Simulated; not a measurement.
# F2H2HfOS: single points with varied inputs, part 2 of 2

Gaussian basis; the settings change from run to run. Earlier steps stand in the parts before.

## Step 7: PBE-QIDH/def2-SVP

Options: high accuracy.

File in.yaml:

```yaml
crystal:
  periodic: [false, false, false]
  atoms:
    - {symbol: O, position_ang: [-1.077143, 0.356470, 0.992948]}
    - {symbol: Hf, position_ang: [0.226086, -0.598245, -0.007242]}
    - {symbol: F, position_ang: [1.595558, -1.295294, 1.115265]}
    - {symbol: F, position_ang: [-0.546852, -2.075911, -0.924169]}
    - {symbol: S, position_ang: [1.207533, 0.959089, -1.631885]}
    - {symbol: H, position_ang: [-1.752804, 0.635486, 1.603217]}
    - {symbol: H, position_ang: [0.409022, 1.950506, -1.193934]}
basis:
  gaussian: {orbitals: def2-SVP}
hamiltonian: {xc: {name: PBE-QIDH}}
accuracy: high
output: {forces: true}
```

Launch:

```bash
dft run in.yaml --threads 4 --pin off --events-out ev --progress --plain --max-ram 10444MiB
```

The log of the run, cut to the lines that bear on the results:

```text
Functional definition: PBE-QIDH
  name "PBE-QIDH"
  cite "Brémond, Sancho-García, Pérez-Jiménez & Adamo, J. Chem. Phys. 141, 031101 (2014) doi:10.1063/1.4890314"
  cite "Perdew, Burke & Ernzerhof, Phys. Rev. Lett. 77, 3865 (1996) doi:10.1103/PhysRevLett.77.3865"
[...]
2161 factors; integrals over basis functions are off by at most 3.5e-9 eV
[...]
mean field -19624.36435216 eV, -721.1820880701 hartree, gradient 6.0e-8 eV, S^2 0.000000; 0 other end points of the search recorded, 0 dependent functions left out
8 core orbitals not correlated: weight in the atoms' cores, before any rotation towards them, 1.000 or more for the frozen orbitals, at most 0.000 for the correlated occupied ones
reference -19624.36435402 eV, -721.1820881382 hartree; 20, 20 occupied and 74, 74 virtual orbitals, 2161 factors
second order -28.23321199 eV of doubles, -0.00000000 eV of singles
[...]
Total energy: -19633.77542468 eV, -721.5279386060 hartree
Atom 0 at    -1.077143     0.356470     0.992948 Å, force    -0.025782    -0.008845     0.034910 eV/Å
Atom 1 at     0.226086    -0.598245    -0.007242 Å, force     0.041156     0.121822    -0.091549 eV/Å
Atom 2 at     1.595558    -1.295294     1.115265 Å, force     0.086330    -0.049531     0.073674 eV/Å
Atom 3 at    -0.546852    -2.075911    -0.924169 Å, force    -0.049029    -0.098643    -0.055539 eV/Å
Atom 4 at     1.207533     0.959089    -1.631885 Å, force    -0.082738     0.013302     0.080513 eV/Å
Atom 5 at    -1.752804     0.635486     1.603217 Å, force    -0.012487     0.039387    -0.004731 eV/Å
Atom 6 at     0.409022     1.950506    -1.193934 Å, force     0.042551    -0.017492    -0.037277 eV/Å
Dipole moment:    -0.544607     0.357837     0.435802 e Å
```

Wall time 14 s (4 threads of Arm Neoverse V2, shared host); peak memory 0.55 GiB.

Largest force 0.158 eV/Å, dipole 3.77 D.

## Step 8: wB97X/def2-mTZVPP

Edit in.yaml of step 7 so:

```diff
@@ -11,5 +11,4 @@
 basis:
-  gaussian: {orbitals: def2-SVP}
-hamiltonian: {xc: {name: PBE-QIDH}}
-accuracy: high
+  gaussian: {orbitals: def2-mTZVPP}
+hamiltonian: {xc: {name: wB97X}}
 output: {forces: true}
```

Launched as before.

The log of the run, cut to the lines that bear on the results:

```text
Functional definition: wB97X
  name "wB97X"
  cite "Chai & Head-Gordon, J. Chem. Phys. 128, 084106 (2008) doi:10.1063/1.2834918"
  cite "Becke, J. Chem. Phys. 107, 8554 (1997) doi:10.1063/1.475007"
[...]
  # The coefficients of nought are those of the uniform gas.
[...]
      + exact_x_lr(omega)
[...]
      + integral(e_c_pw_opposite_spin*poly(b97_u_opposite, 1, cos1, cos2, cos3, cos4))
1163 factors; their error is unknown
349 factors; integrals over basis functions are off by at most 7.3e-6 eV
[...]
mean field -19665.31513123 eV, -722.6870014435 hartree, gradient 7.9e-5 eV, S^2 0.000000; 0 other end points of the search recorded, 0 dependent functions left out
[...]
reference -19665.31510165 eV, -722.6870003564 hartree; 28, 28 occupied and 117, 117 virtual orbitals, 1163 factors
Total energy: -19665.31510165 eV, -722.6870003564 hartree
Atom 0 at    -1.077143     0.356470     0.992948 Å, force    -0.337631     0.267090     0.250996 eV/Å
Atom 1 at     0.226086    -0.598245    -0.007242 Å, force     0.201291     0.041614    -0.226646 eV/Å
Atom 2 at     1.595558    -1.295294     1.115265 Å, force     0.225393    -0.136904     0.217339 eV/Å
Atom 3 at    -0.546852    -2.075911    -0.924169 Å, force    -0.149440    -0.273642    -0.139567 eV/Å
Atom 4 at     1.207533     0.959089    -1.631885 Å, force     0.011133     0.118291    -0.057874 eV/Å
Atom 5 at    -1.752804     0.635486     1.603217 Å, force     0.012885    -0.036204     0.000774 eV/Å
Atom 6 at     0.409022     1.950506    -1.193934 Å, force     0.036368     0.019755    -0.045022 eV/Å
Dipole moment:    -0.496518     0.307367     0.404880 e Å
```

It took 5.5 s on 4 threads of Arm Neoverse V2, shared host; peak memory 0.48 GiB.

Largest force 0.498 eV/Å, dipole 3.41 D.

## Step 9: r2SCANh/def2-SVP

This run has charge -1, multiplicity 2, the search for lower states set to light.

Edit in.yaml of step 8 so:

```diff
@@ -11,4 +11,7 @@
 basis:
-  gaussian: {orbitals: def2-mTZVPP}
-hamiltonian: {xc: {name: wB97X}}
+  gaussian: {orbitals: def2-SVP}
+total_charge: -1
+magnetization: {spin_polarized: true, initial_magnetization: 1}
+hamiltonian: {xc: {name: r2SCANh}}
+scf: {lower_state_search: light}
 output: {forces: true}
```

Launched as before.

The log of the run, cut to the lines that bear on the results:

```text
Functional definition: r2SCANh
  name "r2SCANh"
  cite "Bursch, Neugebauer, Ehlert & Grimme, J. Chem. Phys. 156, 134105 (2022) doi:10.1063/5.0086040"
  cite "Furness, Kaplan, Ning, Perdew & Sun, J. Phys. Chem. Lett. 11, 8208 (2020) doi:10.1021/acs.jpclett.0c02405"
  cite "Furness, Kaplan, Ning, Perdew & Sun, J. Phys. Chem. Lett. 11, 9248 (2020) doi:10.1021/acs.jpclett.0c03077"
  parent r2scan
[...]
970 factors; integrals over basis functions are off by at most 6.5e-4 eV
[...]
mean field -19648.82913007 eV, -722.0811520754 hartree, gradient 1.5e-5 eV, S^2 0.751872; 10 other end points of the search recorded, 0 dependent functions left out
[...]
reference -19648.82915972 eV, -722.0811531648 hartree; 29, 28 occupied and 73, 74 virtual orbitals, 970 factors
Total energy: -19648.82915972 eV, -722.0811531648 hartree
Atom 0 at    -1.077143     0.356470     0.992948 Å, force    -0.257134     0.460538     0.087657 eV/Å
Atom 1 at     0.226086    -0.598245    -0.007242 Å, force     0.576888     0.517939    -0.794585 eV/Å
Atom 2 at     1.595558    -1.295294     1.115265 Å, force     0.472395    -0.577469     0.560154 eV/Å
Atom 3 at    -0.546852    -2.075911    -0.924169 Å, force    -0.306644    -0.861132    -0.186606 eV/Å
Atom 4 at     1.207533     0.959089    -1.631885 Å, force     0.513205    -0.666879    -0.269833 eV/Å
Atom 5 at    -1.752804     0.635486     1.603217 Å, force    -0.287826     0.146006     0.250755 eV/Å
Atom 6 at     0.409022     1.950506    -1.193934 Å, force    -0.710884     0.980997     0.352458 eV/Å
Dipole moment:    -0.327923    -0.037841     0.355905 e Å
```

Run time: 13 s. Hardware: 4 threads of Arm Neoverse V2, shared host; peak memory 0.49 GiB.

Largest force 1.262 eV/Å, ⟨S²⟩ 0.752.

## Step 10: CAM-B3LYP/def2-mTZVP

Options: atoms shaken by 0.15 Å, D3(BJ) dispersion.

File in.yaml:

```yaml
crystal:
  periodic: [false, false, false]
  atoms:
    - {symbol: O, position_ang: [-0.886773, 0.349434, 1.106654]}
    - {symbol: Hf, position_ang: [0.382382, -0.661936, -0.160184]}
    - {symbol: F, position_ang: [1.701375, -1.232964, 1.061425]}
    - {symbol: F, position_ang: [-0.715544, -1.890079, -0.814725]}
    - {symbol: S, position_ang: [1.378357, 0.797242, -1.754171]}
    - {symbol: H, position_ang: [-1.648378, 0.517626, 1.795708]}
    - {symbol: H, position_ang: [0.251981, 1.982107, -1.350595]}
basis:
  gaussian: {orbitals: def2-mTZVP}
hamiltonian: {xc: {name: CAM-B3LYP}, dispersion: d3bj}
output: {forces: true}
```

Launched as before.

The log of the run, cut to the lines that bear on the results:

```text
Functional definition: CAM-B3LYP
  name "CAM-B3LYP"
  cite "Yanai, Tew & Handy, Chem. Phys. Lett. 393, 51 (2004) doi:10.1016/j.cplett.2004.06.011"
  cite "Iikura, Tsuneda, Yanai & Hirao, J. Chem. Phys. 115, 3540 (2001) doi:10.1063/1.1383587"
  cite "Becke, Phys. Rev. A 38, 3098 (1988) doi:10.1103/PhysRevA.38.3098"
  cite "Lee, Yang & Parr, Phys. Rev. B 37, 785 (1988) doi:10.1103/PhysRevB.37.785"
  cite "Vosko, Wilk & Nusair, Can. J. Phys. 58, 1200 (1980) doi:10.1139/p80-159"
[...]
  # Exact exchange under (alpha + beta erf(omega r))/r, Becke's under what is left of 1/r.
[...]
1112 factors; their error is unknown
330 factors; integrals over basis functions are off by at most 1.3e-5 eV
[...]
mean field -19661.64171283 eV, -722.5520058070 hartree, gradient 2.3e-5 eV, S^2 0.000000; 0 other end points of the search recorded, 0 dependent functions left out
[...]
reference -19661.64184040 eV, -722.5520104951 hartree; 28, 28 occupied and 98, 98 virtual orbitals, 1112 factors
Total energy: -19661.77171079 eV, -722.5567831442 hartree
Atom 0 at    -0.886773     0.349434     1.106654 Å, force    -0.652364    -0.343798     0.351282 eV/Å
Atom 1 at     0.382382    -0.661936    -0.160184 Å, force    -0.480523     4.842625     5.125163 eV/Å
Atom 2 at     1.701375    -1.232964     1.061425 Å, force     0.687141    -0.713611     0.140407 eV/Å
Atom 3 at    -0.715544    -1.890079    -0.814725 Å, force    -2.651575    -3.801650    -2.133063 eV/Å
Atom 4 at     1.378357     0.797242    -1.754171 Å, force    -1.944245     3.496868    -0.233709 eV/Å
Atom 5 at    -1.648378     0.517626     1.795708 Å, force     2.515103    -0.741168    -2.361149 eV/Å
Atom 6 at     0.251981     1.982107    -1.350595 Å, force     2.526463    -2.739265    -0.888931 eV/Å
Dipole moment:    -0.336669     0.027432     0.018743 e Å
```

Wall time 2.1 s (4 threads of Arm Neoverse V2, shared host); peak memory 0.32 GiB.

Largest force 7.067 eV/Å, dipole 1.62 D.

## Step 11: The runs in one table

| level | charge | multiplicity | geometry | functions | energy (eV) | time |
| --- | --- | --- | --- | --- | --- | --- |
| CAM-B3LYP/def2-mTZVPP | 0 | 1 | relaxed | 145 | -19663.979 | 1.4 s |
| r2SCANh/def2-TZVP | 0 | 1 | relaxed, point charge | 182 | -19663.013 | 4.7 s |
| PBE0/def2-TZVPP | 0 | 1 | relaxed | 219 | -19655.969 | 7.5 s |
| CAM-B3LYP/def2-TZVP | 0 | 3 | shaken, point charge | 182 | -19658.173 | 12 s |
| wB97/def2-mTZVP | 0 | 1 | shaken | 126 | -19663.084 | 4.1 s |
| PBE-QIDH/def2-SVP | 0 | 1 | relaxed | 102 | -19633.775 | 14 s |
| wB97X/def2-mTZVPP | 0 | 1 | relaxed | 145 | -19665.315 | 5.5 s |
| r2SCANh/def2-SVP | -1 | 2 | relaxed | 102 | -19648.829 | 13 s |
| CAM-B3LYP/def2-mTZVP | 0 | 1 | shaken | 126 | -19661.772 | 2.1 s |

## Step 12: Outcome

The summary covers parts 1 to 2.

| quantity | value |
| --- | --- |
| runs | 9 |
| quickest | CAM-B3LYP/def2-mTZVPP, 1.4 s |
| slowest | PBE-QIDH/def2-SVP, 14 s |
| spread of total energies, same state and geometry | 31.5 eV |
| dipole, same state and geometry | 3.31 to 3.77 D |

In words: Run time spans a factor of 9, from CAM-B3LYP/def2-mTZVPP to PBE-QIDH/def2-SVP. The jobs differ in tasks and options as well as level. Total energies at one charge and spin differ by 32 eV between levels, so only differences within one level mean anything. At the PBE0-D4/def2-TZVP geometry and in the same state, runs without warnings or point charges leave forces up to 0.50 eV/Å (wB97X/def2-mTZVPP), against 12.7 eV/Å where the atoms were moved. At that geometry and state the dipole changes by 14 % between the lowest and highest value.
